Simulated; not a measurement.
# Bi2Se3: stress in a strained cell, part 2 of 2

Bi2Se3 is deformed so: equal xx and yy strain of -2 %. What stress and forces result, by LAPW, PAW and all-electron datasets made for the crystal?

DFT PBEsol; a database cell (COD). «Crystal datasets» are all-electron PAW datasets made for this crystal. The steps go on from the part before.

**5. Datasets made for this crystal**

Input file input.yaml:

```yaml
crystal:
  lattice:
    - [2.0300693109, 1.1720610631, 9.54533]
    - [-2.0300693109, 1.1720610631, 9.54533]
    - [0.0, -2.3441221262, 9.54533]
  atoms:
    - { symbol: Bi, position: [0.4008, 0.4008, 0.4008] }
    - { symbol: Bi, position: [0.5992, 0.5992, 0.5992] }
    - { symbol: Se, position: [0.0, 0.0, 0.0] }
    - { symbol: Se, position: [0.2117, 0.2117, 0.2117] }
    - { symbol: Se, position: [0.7883, 0.7883, 0.7883] }
kpoints:
  mp_grid: { grid: [6, 6, 6] }
scf:
  occupations: { method: fermi_dirac, width: 0.03 }
hamiltonian:
  xc: pbesol
  pseudopotentials: { kind: all_electron, datasets: crystal }
output:
  forces: true
  stress: true
  eigenvalues: true
  efg: { contact_densities: true }
```

Run with:

```sh
dft run input.yaml --threads 2 --pin off --max-ram 8192MiB --backend cpu --events-out ev --progress --plain --runs-dir out
```

Standard output:

```text
basis.fft_grid_basis auto: the FFT boxes are laid along the combinations [[1, 0, -1], [0, 1, -1], [0, 0, 1]] of the cell's own vectors, 4.060, 4.060 and 9.829 Å long. The dense box has 24×24×50 points. Along the cell's own vectors, as sized, it would have 50×50×50, 4.34 times as many. Of the 12 symmetry operations that the crystal satisfies within crystal.symmetry.tolerance (time reversal apart; of a slab, those that keep its plane) the dense box along the cell's own vectors carries 12, and the one as laid loses 8 of those. basis.fft_grid_basis: typed keeps the cell's own vectors: state it where this run's energies or levels are differenced outside the engine with another run's, or held beside a run that keeps those vectors.
hamiltonian.pseudopotentials.datasets: crystal makes datasets for this crystal and solves the spheres of its atoms anew in each pass: cutoff 240.0 eV, the density's 960.0 eV; for an error of 0.50 meV an atom under PBE, 2.5 meV for the cell; an energy difference from a run of another recipe may be off by several times the error for the cell, under r2SCAN by more, where some 0.1 meV an atom stays at smaller errors; Se in spheres of 1.376 Å, 6 of its electrons in bands, 10 on its site; Bi in spheres of 1.376 Å, 15 of its electrons in bands; only band paths and densities of states list, in semicore columns, the levels of the semicore shells that are solved separately: 3d of Se
Bi: output.efg is read without spin–orbit coupling, which moves field gradients at and beside such atoms by some per cent and up to a factor of two; PAW files take it under magnetization.noncollinear and magnetization.spin_orbit
Engine: dft
Pseudopotentials: kind: all_electron
Pseudopotential: Bi, paw, valence charge 15, recommended cutoff 240 eV (normal), Koelling and Harmon's equation, gaussian nucleus
Pseudopotential: Se, paw, valence charge 16, recommended cutoff 240 eV (normal), Koelling and Harmon's equation, gaussian nucleus
Functional definition: PBEsol
  exchange = pbesol_x
  correlation = pbesol_c
Crystal: 5 atoms, lattice volume = 136.271 Å³
Basis set: ecut = 240 eV, 1147 PW (Γ), FFT grids on a1−a3, a2−a3, a3, exchange–correlation on 48×48×100 points (8 copies of the dense FFT grid, shifted against one another)
Bands: 29, of which v1, the nominal top of the filled ones, is band 24 counted from 1 (23 counted from 0)
Symmetry: 12 space group operations
Space group: R-3m (ITA 166), of the structure as read, at distance tolerance 5.1e-5 Å
k-points: 32 of 216
Non-local potential: Bi, projectors of the file, l = 0: 1, l = 1: 1, l = 2: 2
Non-local potential: Se, projectors of the file, l = 0: 1, l = 1: 1
PAW form: soft (Blöchl's): semilocal exchange-correlation on the pseudo side does not see the compensation charge
PAW one-centre angular grid: Bi, 590 points (default); XC on its mesh's 1809 points in the sphere
PAW one-centre angular grid: Se, 110 points (default); XC on its mesh's 1903 points in the sphere
Initial density: superposition of atomic densities (neutral atoms: chi_scale 0, normalization atom)
Initial wavefunctions: pseudopotential atomic-orbital guess
Functional: x = pbesol(κ = 0.804, μ = 0.12345679012345678), c = pbesol(β = 0.046)
iter 1 solved again at ethr=5.59e-3 eV; its pass at ethr=1.00e-1 eV (dr2=2.68e0 eV) is discarded
SCF iter   1: F=—  HF=-1369347.873401 eV  |F-HF|=—  |Δ(HF+E_count)|=         —  Δρ=2.89e-2  dr2=2.78e0  ethr=5.59e-3  ⟨swp⟩=3.5  Hψ=4656  notcnv=0
preconditioner: auto → Resta (q_TF=auto, 2.293 Å⁻¹)  ε∞=3.0  [insulator: Δε(μ)=0.573 eV  Ē_g=15.405 eV  σ=0.030 eV  W_gap=1.00  n_scr=30 (ndim 8)  ℏωp=22.0 eV  f_vac=0.000  D(μ)=0.00/eV (n_scr^D=0)  ε∞_Penn≈3.0]
SCF iter   2: F=—  HF=-1369347.282374 eV  |F-HF|=—  |Δ(HF+E_count)|=   5.91e-1  Δρ=1.13e-2  dr2=4.28e-1  ethr=5.59e-3  ⟨swp⟩=3.0  Hψ=2197  notcnv=0
SCF iter   3: F=—  HF=-1369347.227450 eV  |F-HF|=—  |Δ(HF+E_count)|=   5.49e-2  Δρ=6.78e-3  dr2=1.76e-1  ethr=8.91e-4  ⟨swp⟩=3.6  Hψ=2587  notcnv=0  defer=5
iter 4 solved again at ethr=3.45e-5 eV; its pass at ethr=3.66e-4 eV (dr2=1.66e-2 eV) is discarded
SCF iter   4: F=—  HF=-1369347.209710 eV  |F-HF|=—  |Δ(HF+E_count)|=   1.77e-2  Δρ=2.57e-3  dr2=1.72e-2  ethr=3.45e-5  ⟨swp⟩=2.0  Hψ=3815  notcnv=0
SCF iter   5: F=—  HF=-1369347.207838 eV  |F-HF|=—  |Δ(HF+E_count)|=   1.87e-3  Δρ=9.95e-4  dr2=2.06e-3  ethr=3.45e-5  ⟨swp⟩=2.0  Hψ=1717  notcnv=0
SCF iter   6: F=—  HF=-1369347.207998 eV  |F-HF|=—  |Δ(HF+E_count)|=   1.59e-4  Δρ=2.06e-4  dr2=2.63e-4  ethr=4.28e-6  ⟨swp⟩=3.5  Hψ=2374  notcnv=0
SCF iter   7: F=—  HF=-1369347.207989 eV  |F-HF|=—  |Δ(HF+E_count)|=   9.06e-6  Δρ=3.74e-5  dr2=2.81e-6  ethr=5.48e-7  ⟨swp⟩=3.0  Hψ=1815  notcnv=0
SCF iter   8: F=—  HF=-1369347.207990 eV  |F-HF|=—  |Δ(HF+E_count)|=   1.83e-6  Δρ=1.88e-5  dr2=1.79e-6  ethr=5.85e-9  ⟨swp⟩=4.2  Hψ=2190  notcnv=0
iter 9 closing phase opened: the close's accurate solve read dr2=1.18e-7 eV against 1.00e-7 eV; the close is withheld, and while its budget lasts the loop goes on, solving accurately
SCF iter   9: F=-1369347.207990 eV  HF=-1369347.207991 eV  |F-HF|=9.71e-8  |Δ(HF+E_count)|=   1.83e-7  Δρ=5.57e-6  dr2=9.79e-8  ethr=3.72e-9  ⟨swp⟩=3.0  Hψ=4672  notcnv=0
SCF iter  10: F=—  HF=-1369347.207991 eV  |F-HF|=—  |Δ(HF+E_count)|=   3.73e-9  Δρ=5.74e-6  dr2=1.18e-7  ethr=1.00e-12  ⟨swp⟩=2.1  Hψ=1043  notcnv=0
SCF iter  11: F=-1369347.207990 eV  HF=-1369347.207991 eV  |F-HF|=2.56e-8  |Δ(HF+E_count)|=   1.70e-8  Δρ=2.40e-6  dr2=3.09e-8  ethr=1.00e-12  ⟨swp⟩=4.0  Hψ=2719  notcnv=0
SCF 1 converged in 11 iterations: F = -1369347.207989 eV  dr2 = 3.09e-8
  Residual-converged pass: the last iteration was solved by the pass's rule, and is the pass (adopted: true)  max |occ|·‖R‖ = 6.5e-6 eV (tolerance 6.7e-6 eV)  dr2=3.09e-8  dr2_onsite=4.04e-9
SCF converged after 11 iterations
Free energy (F): -1369347.207989 eV
Harris-Foulkes:  -1369347.207989 eV  (|F-HF|=2.56e-8)
Internal energy: -1369347.207873 eV  (E = F + TS)
E sigma→0 (E₀):  -1369347.207931 eV
Entropy (-TS):   -0.000117 eV (-0.023 meV/atom)
Past the cutoff: the bands carry plane waves up to 1.75 times it, of which those up to 1.5 times it add -0.000297 eV an atom, each by itself; the spheres take 0.000526 eV an atom off the energy for waves past 1.75 times it
By the cutoff:   a pressure is off by up to 0.008 GPa (1.2 times the spheres' own share and the shells' term, over an atom's volume, and 0.004 GPa: a bound that held against runs at twice the plane waves)
Past the cutoffs: a stress includes 0.0024 GPa for waves and charges beyond them, in addition to the slope of what the spheres take
In the spheres:  the bands' charges fall short by 8.9e-7 e at most (sound up to 1e-3), those of shells solved beside the bands by 1.7e-8 e (sound up to 5e-4)
Fermi energy:    11.932959 eV
--- Per-component energies (eV) ---
  The terms above E_closure are by the made datasets' own strengths, without shells solved beside the bands.
--- Forces (eV/Å), atoms counted from 1 ---
  atom   1  Bi     0.00000000    -0.00000000    -0.33160611
  atom   2  Bi    -0.00000000     0.00000000     0.33160611
  atom   3  Se     0.00000000     0.00000000    -0.00000000
  atom   4  Se     0.00000000    -0.00000000    -0.36776897
  atom   5  Se    -0.00000000     0.00000000     0.36776897
  max |Σ_I F_I| component: 5.55e-17 eV/Å
--- Stress (GPa, compression-positive) ---
        2.713650       0.000000      -0.000000
        0.000000       2.713650      -0.000000
       -0.000000      -0.000000       1.884001
  P = ⅓ Tr σ = 2.4371 GPa (24.371 kbar)
  It holds what live shells' own plane waves past their cutoff add
--- PAW observables at the nuclei: V_zz in 10²¹ V/m², potentials from the cell's mean, atoms counted from 1 ---
  atom   1  Bi V_zz =    +0.317727   η = 0.0000   by run symmetry: allowed
            electrostatic potential = -17825.653909 V   contact ρ = 17871369.840947 e/Å³
  atom   2  Bi V_zz =    +0.317727   η = 0.0000   by run symmetry: allowed
            electrostatic potential = -17825.653909 V   contact ρ = 17871369.840947 e/Å³
  atom   3  Se V_zz =    +9.000624   η = 0.0000   by run symmetry: allowed
            electrostatic potential = -4711.081205 V   contact ρ = 262471.728224 e/Å³
  atom   4  Se V_zz =    -0.675138   η = 0.0000   by run symmetry: allowed
            electrostatic potential = -4710.905813 V   contact ρ = 262478.569978 e/Å³
  atom   5  Se V_zz =    -0.675138   η = 0.0000   by run symmetry: allowed
            electrostatic potential = -4710.905813 V   contact ρ = 262478.569978 e/Å³
--- Band table (eV; the first three rows and the last of 32) ---
  k-point 0: bands = ["-11.3150", "-11.3150", "-11.3128", "-11.3128", "-11.2939", "-11.2909", "-11.2829", "-11.2829", "-11.2799", "-11.2799", "-3.0115", "-2.2716", "-1.3049", "2.1658", "3.0074", "9.4520", "9.5200", "9.8639", "9.8639", "9.8681", "9.8681", "10.5525", "10.5525", "11.8465", "12.0195", "13.2184"]
  k-point 1: bands = ["-11.3205", "-11.3173", "-11.3076", "-11.3054", "-11.2903", "-11.2869", "-11.2859", "-11.2831", "-11.2828", "-11.2794", "-2.7417", "-2.0382", "-1.1401", "2.0065", "2.7292", "8.2235", "8.3113", "8.9560", "9.1568", "9.7458", "10.4400", "10.4507", "10.6139", "11.0947", "13.1727", "13.5585"]
  k-point 2: bands = ["-11.3340", "-11.3287", "-11.2981", "-11.2971", "-11.2949", "-11.2923", "-11.2774", "-11.2760", "-11.2749", "-11.2724", "-1.9825", "-1.4555", "-0.7963", "1.3552", "1.9841", "6.6649", "7.7417", "8.1472", "8.5491", "8.9388", "9.2473", "10.1561", "10.4907", "11.1929", "12.7474", "13.8563"]
  k-point 31: bands = ["-11.3150", "-11.3150", "-11.3127", "-11.3127", "-11.2937", "-11.2911", "-11.2829", "-11.2829", "-11.2798", "-11.2798", "-2.8457", "-2.6111", "-1.0020", "1.6639", "3.4612", "8.7940", "9.7445", "9.7445", "10.1083", "10.1083", "10.2742", "10.3877", "10.3877", "11.3147", "12.4351", "13.5291"]
```

Run time: 11 s. Hardware: 2 threads of Arm Neoverse V2, shared host; peak memory 0.72 GiB.

In short: pressure 2.44 GPa; gap on the k mesh 0.17 eV; largest force 0.368 eV/Å; Vzz Bi1 0.32 (η = 0.00), Se3 9.00 (η = 0.00), Se4 -0.68 (η = 0.00) (10²¹ V/m²).

**6. Stress and forces compared**

Stress (GPa, compression positive):

```csv
method,xx,yy,zz,yz,xz,xy
LAPW,2.71,2.71,1.89,0.00,0.00,0.00
PAW,2.70,2.70,1.87,0.00,0.00,0.00
crystal datasets,2.71,2.71,1.88,0.00,0.00,0.00
```

Forces (eV/Å):

```csv
atom,LAPW x,LAPW y,LAPW z,PAW x,PAW y,PAW z,crystal datasets x,crystal datasets y,crystal datasets z
Bi1,0.000,0.000,-0.331,0.000,0.000,-0.331,0.000,0.000,-0.332
Bi2,0.000,0.000,0.331,0.000,0.000,0.331,0.000,0.000,0.332
Se3,0.000,0.000,0.000,0.000,0.000,0.000,0.000,0.000,0.000
Se4,0.000,0.000,-0.368,0.000,0.000,-0.366,0.000,0.000,-0.368
Se5,0.000,0.000,0.368,0.000,0.000,0.366,0.000,0.000,0.368
```

| method | pressure (GPa) | gap on the k mesh (eV) | largest force (eV/Å) | Vzz Bi1 (10²¹ V/m²) | Vzz Se3 (10²¹ V/m²) | Vzz Se4 (10²¹ V/m²) | SCF cycles, all passes |
| --- | --- | --- | --- | --- | --- | --- | --- |
| LAPW | 2.44 | 0.17 | 0.368 | – | – | – | 14 |
| PAW | 2.42 | 0.17 | 0.366 | 0.35 | 8.90 | -0.65 | 8 |
| crystal datasets | 2.44 | 0.17 | 0.368 | 0.32 | 9.00 | -0.68 | 11 |

**7. Summary of results**

What follows sums up all 2 parts.

| quantity | value |
| --- | --- |
| pressure | LAPW 2.44, PAW 2.42, crystal datasets 2.44 GPa |
| largest shear or deviatoric stress (LAPW) | 0.55 GPa |

What this shows: The largest part of the stress beyond the pressure is 0.55 GPa in size, in the zz component; the atoms are carried along and not relaxed. No run of the undeformed cell stands beside it, so the pressure holds what the given cell had before the change. Crystal datasets: stress within 0.01 GPa of LAPW, forces within 1 meV/Å. Spin-orbit coupling is left out, though the cell holds Bi; in elements this heavy it can shift bands and gaps by tenths of an eV.
